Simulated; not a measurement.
Set up this calculation, as the native input.

```
Task                : relaxation of cell and atoms
Functional          : PBEsol
Potentials or basis : built-in PAW
Cutoff              : 420 eV (not typed: the program's choice for these potentials)
k mesh              : 10 × 10 × 6
Occupations         : fermi-dirac, width 0.05 eV
Spin                : no spin polarisation
```

CuO2:

```xyz
6
Lattice="1.4126 -5.2107 0.0000 1.4126 5.2107 0.0000 0.0000 0.0000 4.3434" Properties=species:S:1:pos:R:3 pbc="T T T"
Cu    1.4126    3.4677    3.2576
Cu    1.4126   -3.4677    1.0859
O     1.4126   -3.0115    3.2576
O     1.4126    3.0115    1.0859
O     1.4126   -0.5366    3.2576
O     1.4126    0.5366    1.0859
```

The cell comes from a database or a generator and needn't be the stable form of this composition.

One way to write it, as run:

input.yaml

```yaml
crystal:
  lattice:
    - [1.412615, -5.210747, 0.0]
    - [1.412615, 5.210747, 0.0]
    - [0.0, 0.0, 4.343424]
  atoms:
    - { symbol: Cu, position: [0.167253, 0.832747, 0.75] }
    - { symbol: Cu, position: [0.832747, 0.167253, 0.25] }
    - { symbol: O, position: [0.78897, 0.21103, 0.75] }
    - { symbol: O, position: [0.21103, 0.78897, 0.25] }
    - { symbol: O, position: [0.551486, 0.448514, 0.75] }
    - { symbol: O, position: [0.448514, 0.551486, 0.25] }
hamiltonian:
  xc: pbesol
  pseudopotentials: { kind: paw }
kpoints:
  mp_grid: { grid: [10, 10, 6] }
scf:
  occupations: { method: fermi_dirac, width: 0.05 }
output:
  forces: true
  stress: true
  eigenvalues: true
  write_density: true
  write_potential: true
  elf: true
  volumetric_format: npy
relax:
  f_tol: 0.01
  max_steps: 40
  cell: { stress_tol: 0.05 }
```

Potentials or basis: built-in PAW.

The run is started by

```bash
$ dft run input.yaml --threads 2 --pin off --max-ram 5632MiB --backend cpu --events-out ev --progress --plain --runs-dir out
```

Results of the run:

```
Relaxed volume                         : 9.30 Å³/atom
Relaxed cell                           : a = 5.044 Å, b = 5.044 Å, c = 4.079 Å, α = 90.00°, β = 90.00°, γ = 147.47°
Space group after relaxing (to 0.05 Å) : Cmcm (No. 63)
Energy gained by relaxing              : 27.2 meV/atom
Ionic steps                            : 16
Pressure after relaxing                : 0.0 GPa
Largest force after relaxing           : 0.003 eV/Å
Band gap on the k mesh                 : none (metal or under the smearing width)
```

Caveat: the plane-wave basis is chosen anew once the cell has moved, so the energies of steps on either side of that aren't comparable; the pressure holds a Pulay correction of +1.0 GPa for the finite cutoff; the run has no spin polarisation; semilocal functionals often make such compounds metallic where correlation or magnetic order opens a gap, which also shifts bond lengths; the PAW data sets come from PBE, with cores solved anew for the run's functional, which leaves a small shift of forces and pressure.

Wall time 110 s on 2 threads of Intel(R) Xeon(R) Platinum 8375C CPU @ 2.90GHz (Ice Lake) (shared host), peak memory 0.61 GiB.
